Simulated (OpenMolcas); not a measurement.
# RGE2/def2-TZVP (core potential) run of InF (SMILES [F][In]), part 2 of 2

OpenMolcas 26.06.

## 3. The triplet, same level

geom.xyz

```xyz
2

F      0.000000     0.000000     0.000000
In     0.000000     0.000000     2.025490
```

job.inp

```
&gateway
 baslib=$CurrDir
 coord=geom.xyz
 basis=def2-TZVP
 group=NoSym

&seward

&scf
 uhf
 spin=3
 ksdft=RGE2
 prorbitals=0
```

The basis set def2-TZVP is read from a file made from the Basis Set Exchange's data (not shown).

On the command line:

```bash
export MOLCAS_MEM=1860
pymolcas job.inp > job.log
```

What it wrote:

```text
--- Start Module: gateway ---

                                              &GATEWAY

                       available to each process: 1.9 GB of memory, 1 thread

 Basis Set     1 Label: F.DEF2-TZVP
 Basis set is read from library:.
 basistype.tbl is not found

 Basis Set     2 Label: IN.DEF2-TZVP
 Basis set is read from library:.
 basistype.tbl is not found

++    Symmetry information:
      ---------------------

                    Character Table for C1

                             E
                    a        1  x, y, xy, Rz, z, xz, Ry, yz, Rx, I
--

++    Basis set information:
      ----------------------

      Basis set label: F.DEF2-TZVP.........

      Electronic valence basis set:
      ------------------
      Associated Effective Charge   9.000000 au
      Associated Actual Charge      9.000000 au
      Nuclear Model: Point charge

      Shell  nPrim  nBasis  Cartesian Spherical Contaminant
         s      11       5        X
         p       6       3        X
         d       2       2                 X
         f       1       1                 X

      Basis set label: IN.DEF2-TZVP....ECP.....

      Electronic valence basis set:
      ------------------
      Associated Effective Charge  21.000000 au
      Associated Actual Charge     49.000000 au
      Nuclear Model: Point charge

      Shell  nPrim  nBasis  Cartesian Spherical Contaminant
         s      10       6        X
         p       9       5        X
         d       8       3                 X
         f       2       2                 X

      Pseudo Potential specification:
      =======================================

      Number of Core Electrons:  28

      Potential  nTerms
           H       2
         s-H       4
         p-H       6
         d-H       6

      Effective Core Potential specification:
      =======================================
--

++    Molecular structure info:
      -------------------------

                    ************************************************
                    **** Cartesian Coordinates / bohr, angstrom ****
                    ************************************************

     Center  Label                x              y              z                     x              y              z
        1      F1               0.000000       0.000000       0.000000              0.000000       0.000000       0.000000
        2      IN2              0.000000       0.000000       3.827621              0.000000       0.000000       2.025490
--

            Nuclear Potential Energy             49.37792475 au

--- Stop Module: gateway /rc=_RC_ALL_IS_WELL_ ---

--- Start Module: seward ---

                                              &SEWARD

                       available to each process: 1.9 GB of memory, 1 thread

               SEWARD will generate:
                  Multipole Moment integrals up to order  2
                  Kinetic Energy integrals
                  Nuclear Attraction integrals (point charge)
                  One-Electron Hamiltonian integrals modified with ECP contributions
                  Velocity integrals
                  Pseudo Potential integrals
                  Orbital angular momentum around (  0.0000   0.0000   3.2845 )
                  Velocity quadrupole around (  0.0000   0.0000   3.2845 )
                  Two-Electron Repulsion integrals

                   Integrals are discarded if absolute value <: 1.00E-14
                   Integral cutoff threshold is set to       <: 1.00E-16

            Nuclear Potential Energy             49.37792475 au

      Basis set specifications :
      Symmetry species         a
      Basis functions           81

--- Stop Module: seward /rc=_RC_ALL_IS_WELL_ ---
--- Module seward spent 1 second ---

--- Start Module: scf ---

                                                &SCF

                       available to each process: 1.9 GB of memory, 1 thread

++    Input section:
      --------------

      Header of the integral files:

      Cartesian coordinates in angstrom:
      -----------------------------------------------------
      No.  Label        X            Y            Z
      -----------------------------------------------------
       1   F1         0.00000000   0.00000000   0.00000000
       2   IN2        0.00000000   0.00000000   2.02549000
      -----------------------------------------------------
      Nuclear repulsion energy =   49.37792475
--

++    Orbital specifications:
      -----------------------

      Symmetry species               1
                                     a
      Frozen orbitals                0
      Start temperature = 0.500
      End temperature   = 0.010
      Temperature Factor= 0.460
      Deleted orbitals               0
      Total number of orbitals      81
      Number of basis functions     81
--

      Molecular charge                           0.000

      Numerical integration parameters
      --------------------------------
      Radial quadrature type:                         MHL
      Size of radial grid:                            75
      Lebedev angular grid:                           29
      Angular grid pruned with the crowding factor:  3.00E+00
                                 and fading factor:  6.00E+00
      Screening threshold for integral computation:   1.00E-11
      Radial quadrature accuracy:                     1.00E-25
      Maximum batch size:                             128
      AO values are stored on disk
      The same grid will be used for all iterations.

      DFT functional specifications
      -----------------------------
      Using Libxc version: 6.2.2
      Please cite the following reference:
      S. Lehtola, C. Steigemann, M. J.T. Oliveira, and M. A.L. Marques.,  SoftwareX 7, 1–5 (2018) doi:10.1016/j.softx.2017.11.002

      * Regularized PBE
      * Perdew, Burke & Ernzerhof SOL

++    Optimization specifications:
      ----------------------------

      SCF Algorithm: Conventional USCF
      D(i)-D(i-1) density differences are used
      Number of density matrices in core                 5
      Maximum number of NDDO SCF iterations            400
      Maximum number of HF SCF iterations              400
      Threshold for SCF energy change             1.00E-09
      Threshold for density matrix                1.00E-04
      Threshold for Fock matrix                   1.50E-04
      Threshold for linear dependence             1.00E-09
      Threshold at which DIIS is turned on        1.50E-01
      Maximum depth in the DIIS procedure                5
      Maximum depth in the BFGS Hessian update          30
      Threshold at which QNR/C2DIIS is turned on  7.50E-02
      Threshold for Norm(delta) (QNR/C2DIIS)      1.00E-03
      All orbitals punched on: UHFORB
--

      Input vectors read from INPORB
      Orbital file label: *Guess orbitals

++ Convergence information
                               UHF RGE2       iterations: Energy and convergence statistics

Iter     Tot. RGE2       One-elec.       Two-elec.     Energy      Max Dij or  Max Fij      DNorm      TNorm      AccCon     Time
         Energy          Energy          Energy        Change      Delta Norm                                                in Sec.
   1  -255.719096208  -545.773317965   240.676297012   0.00E+00    5.56E-01*   3.24E+01*    7.95E+01   1.48E+02   None         0.
   2  -286.936711514  -598.932941131   262.618304872  -3.12E+01*   4.31E-01*   4.78E-01*    5.58E+01   1.53E+02   EDIIS        0.
   3  -282.609277414  -567.438692605   235.451490445   4.33E+00*   1.49E-01*   2.58E-01*    9.20E+00   1.48E+02   EDIIS        0.
[... 15 lines of this table left out ...]
  19  -289.448112307  -599.035341952   260.209304900  -2.30E-04*   8.41E-03*   8.13E-04*    9.05E-02   1.53E+02   EDIIS        0.

       Fermi aufbau procedure completed!
      nOcc(alpha)=   16
      nOcc(beta) =   14

  20  -289.448108628  -599.008454856   260.182421483   3.68E-06*   2.24E-03*   3.32E-04*    2.03E-02   1.53E+02   c2DIIS       0.
  21  -289.448116057  -599.027059893   260.201019091  -7.43E-06*   2.84E-03*   1.36E-04     8.06E-03   1.53E+02   QNRc2DIIS    0.
  22  -289.448115785  -599.036223353   260.210182823   2.72E-07*   1.94E-03*   3.50E-04*    5.27E-03   1.53E+02   QNRc2DIIS    0.
  23  -289.448116127  -599.028772384   260.202731512  -3.42E-07*   7.04E-04    1.87E-04*    3.79E-03   1.53E+02   QNRc2DIIS    0.
  24  -289.448116335  -599.029142378   260.203101297  -2.09E-07*   1.27E-04    1.46E-05     1.61E-03   1.53E+02   QNRc2DIIS    0.
  25  -289.448116338  -599.029909573   260.203868489  -2.94E-09*   3.77E-05    7.09E-06     3.30E-04   1.53E+02   QNRc2DIIS    0.
  26  -289.448116339  -599.029587938   260.203546853  -3.48E-10    1.23E-05    1.23E-06     8.85E-05   1.53E+02   QNRc2DIIS    0.

       Convergence after  26 Iterations
--

 *****************************************************************************************************************************
 *                                             SCF/KS-DFT Program, Final results                                             *
 *                                                       Final Results                                                       *
 *****************************************************************************************************************************

::    Total KS-DFT energy                            -289.4481163388
      One-electron energy                            -599.0295879377
      Two-electron energy                             260.2035468534
      Nuclear repulsion energy                         49.3779247455
      Kinetic energy (interpolated)                   172.2154295403
      Virial theorem                                    1.6807327724
      Total spin, S(S+1)                                2.0026044564
      Total spin, S                                     1.0008679010
      Max non-diagonal density matrix element           0.0000043840
      Max non-diagonal Fock matrix element              0.0000003055

      No orbitals printed
      No orbitals printed

++    Molecular charges:
      ------------------

      Mulliken charges per centre
      ---------------------------

                            F1                      IN2
                     alpha        beta       alpha        beta
      Total        4.8041      4.5534     11.1959      9.4466
      Total              9.3575                 20.6425

      Charge           -0.3575                  0.3575

      Total electronic charge=   30.000000

      Total            charge=   -0.000000
--

++    Molecular orbitals:
      -------------------

      Title: Natural orbitals

      Molecular orbitals for symmetry species 1: a

          Orbital            1         2         3         4         5         6         7         8         9        10
          Energy          -24.1381   -4.4568   -2.9432   -2.9855   -2.9279   -1.0127   -0.5209   -0.3650   -0.7153   -0.7149
          Occ. No.          2.0000    2.0000    2.0000    2.0000    2.0000    2.0000    2.0000    2.0000    1.9999    1.9999

[... 80 lines of this table left out ...]
       81 IN2    4f3+       0.0000   -0.0000    0.0001    0.0000    0.0000   -0.0000    0.0002    0.0003    0.0000    0.0000

          Orbital           11        12        13        14        15        16        17        18        19        20
          Energy           -0.6774   -0.5323   -0.7153   -0.4192   -0.2710   -0.0872    0.3113    0.4038    0.1620    0.5185
          Occ. No.          1.9999    1.9998    1.9998    1.9995    1.0000    1.0000    0.0005    0.0002    0.0002    0.0001

[... 80 lines of this table left out ...]
       81 IN2    4f3+      -0.0002   -0.0003   -0.0000   -0.0000   -0.0000    0.0002    0.0000   -0.0000    0.0781    0.0100

          Orbital           21        22        23        24        25        26        27        28        29        30
          Energy            0.5163    0.6505    0.6584    0.7862    1.8515    0.5824    0.6180    0.5344    1.8015   11.5248
          Occ. No.          0.0001    0.0001    0.0000    0.0000    0.0000    0.0000    0.0000    0.0000    0.0000    0.0000

[... 80 lines of this table left out ...]
       81 IN2    4f3+       0.0000    0.0000   -0.0739   -0.2011    0.0000   -0.0305   -0.0000   -0.1273   -0.0000   -0.0000

          Orbital           31        32        33        34        35        36        37        38        39        40
          Energy            0.2438    0.2826    0.3289    0.2691    0.5007    1.5618    0.4994    0.5155    0.6104    0.8419
          Occ. No.          0.0000    0.0000    0.0000    0.0000    0.0000    0.0000    0.0000    0.0000    0.0000    0.0000

[... 80 lines of this table left out ...]
       81 IN2    4f3+      -0.1666    0.0000   -0.0644    0.1705    0.0000   -0.0000   -0.0001    0.0000   -0.0054    0.0666

          Orbital           41        42        43        44        45        46        47        48        49        50
          Energy            0.8004    1.4131    3.6543    0.9900    0.8190   65.0195   25.4052    0.6766    1.1180    1.5111
          Occ. No.          0.0000    0.0000    0.0000    0.0000    0.0000    0.0000    0.0000    0.0000    0.0000    0.0000

[... 80 lines of this table left out ...]
       81 IN2    4f3+       0.0031    0.0629    0.0411    0.0753    0.4876    0.0456    0.1618    0.0138   -0.2001    0.0355

          Orbital           51        52        53        54        55        56        57        58        59        60
          Energy            0.7585    1.7466    2.7178   28.7397    5.8035    6.9126    1.6560    1.9643    2.8745   36.2552
          Occ. No.          0.0000    0.0000    0.0000    0.0000    0.0000    0.0000    0.0000    0.0000    0.0000    0.0000

[... 80 lines of this table left out ...]
       81 IN2    4f3+       0.5839    0.0799   -0.0284    0.0717   -0.0431    0.0639   -0.0540    0.5892   -0.0008   -0.0306

          Orbital           61        62        63        64        65        66        67        68        69        70
          Energy            1.9562    2.1532    6.3456    7.7562    6.0540    1.9903    6.5145    1.9957    2.2159   45.4874
          Occ. No.          0.0000    0.0000    0.0000    0.0000    0.0000    0.0000    0.0000    0.0000    0.0000    0.0000

[... 80 lines of this table left out ...]
       81 IN2    4f3+      -0.0105   -0.0474    0.0365   -0.0436   -0.0305    0.0581    0.0314    0.0403    0.0019   -0.0218

          Orbital           71        72        73        74        75        76        77        78
          Energy            6.0627    6.4133    1.9578    8.2214    8.0402    6.7557    2.0965    6.7580
          Occ. No.          0.0000    0.0000    0.0000    0.0000    0.0000    0.0000    0.0000    0.0000

[... 80 lines of this table left out ...]
       81 IN2    4f3+       0.0380    0.0331   -0.2687    0.0095   -0.0160   -0.0000   -0.0009   -0.0000
--

++    Molecular properties:
      ---------------------

      Charge (e):
                      =   -0.0000
      Dipole Moment (debye):
      Origin of the operator (angstrom)=    0.0000    0.0000    1.7381
                   X= -1.2442E-15               Y= -8.1484E-16               Z=  2.5804E+00           Total=  2.5804E+00
      Quadrupole Moment (debye*angstrom):
      Origin of the operator (angstrom)=    0.0000    0.0000    1.7381
                  XX= -3.2003E+01              XY=  2.5237E+00              XZ=  1.9354E-15              YY= -2.6406E+01
                  YZ= -7.5385E-16              ZZ= -3.1628E+01
      In traceless form (debye*angstrom)
                  XX= -2.9863E+00              XY=  3.7856E+00              XZ=  2.9031E-15              YY=  5.4100E+00
                  YZ= -1.1308E-15              ZZ= -2.4237E+00
--

--- Stop Module: scf /rc=_RC_ALL_IS_WELL_ ---
--- Module scf spent 7 seconds ---

.##################.
.# Happy landing! #.
.##################.

    Timing: Wall=9.39 User=7.43 System=1.95
```

Wall time 9.6 s (1 thread of Arm Neoverse V1, shared host); peak memory 0.45 GiB.

## 4. What came out

The summary covers parts 1 to 2.

Level: RGE2/def2-TZVP (core potential).

| quantity | value |
| --- | --- |
| singlet: total energy | -289.58761 Eh |
| singlet: dipole moment | 3.18 D |
| singlet: HOMO energy | -6.43 eV |
| singlet: LUMO energy | -2.16 eV |
| singlet: HOMO–LUMO gap | 4.26 eV |
| triplet: total energy | -289.44812 Eh |
| triplet: dipole moment | 2.58 D |
| triplet: HOMO energy (highest over α and β) | -3.24 eV |
| triplet: ⟨S²⟩ | 2.003 |
| vertical energy of the triplet above the singlet | 3.796 eV |

At this shape the triplet lies 3.80 eV (366 kJ/mol) above the singlet.
